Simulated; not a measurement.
Nb2Ru under changes of volume

One of the cells (16.906 Å³/atom); the others are scaled copies at fixed shape and fractional positions:

```
Ru Nb
1.0
     0.00000    2.32965    6.62219
     1.64377    0.00000    6.62219
     1.64377    2.32965    0.00000
Ru Nb
1 2
Direct
  0.00000 0.00000 0.00000
  0.66041 0.66041 0.33959
  0.33959 0.33959 0.66041
```

The cell comes from a database or a generator and needn't be the stable form of this composition.

- Program: an electronic-structure code
- Functional: LDA
- Potentials or basis: built-in PAW
- Cutoff: 420 eV (not typed: the program's choice for these potentials)
- k mesh: 10 × 10 × 10
- Occupations: fermi-dirac, width 0.05 eV
- Spin: no spin polarisation

| volume (Å³/atom) | energy over the lowest point (meV/atom) | pressure (GPa) | largest force (eV/Å) |
| --- | --- | --- | --- |
| 15.892 | 0.00 | -1.2 | 0.029 |
| 16.230 | 7.68 | -5.9 | 0.040 |
| 16.568 | ? | ? | ? |
| 16.906 | 50.37 | -13.9 | 0.154 |
| 17.244 | 83.49 | -17.3 | 0.202 |
| 17.582 | 123.35 | -20.3 | 0.244 |
| 17.920 | 169.24 | -23.0 | 0.282 |

What does the run at 16.568 Å³/atom give?

Energy over the lowest point 24.81 meV/atom; pressure -10.1 GPa; largest force 0.100 eV/Å.

Worked out: A Birch-Murnaghan fit of order 3 (a polynomial in V^(-2/3)) to the other rows has its minimum at 15.81 Å³/atom, just outside them, with B0 = V·E''(V) = 241 GPa and B' = 4.3 at fixed shape and positions, which overstates the stiffness. It gives 24.80 meV/atom at 16.568 Å³/atom, against the run's 24.81, and -dE/dV = -10.2 GPa, against -10.1.

Energies are extrapolated to zero smearing.

Caveats: the PAW data sets come from PBE, with cores solved anew for the run's functional, which leaves a small shift of forces and pressure.

Run times: 7 timed runs behind this (LDA single point; inputs of 3 atoms) took 4.6 to 6.9 s of wall time each (median 4.7 s), on 2 threads of Arm Neoverse V1. Launch command: `dft run input.yaml --threads 2 --pin off --max-ram 5632MiB --backend cpu --events-out ev --progress --plain --runs-dir out`. The hosts were shared with other jobs. The program was a development build.
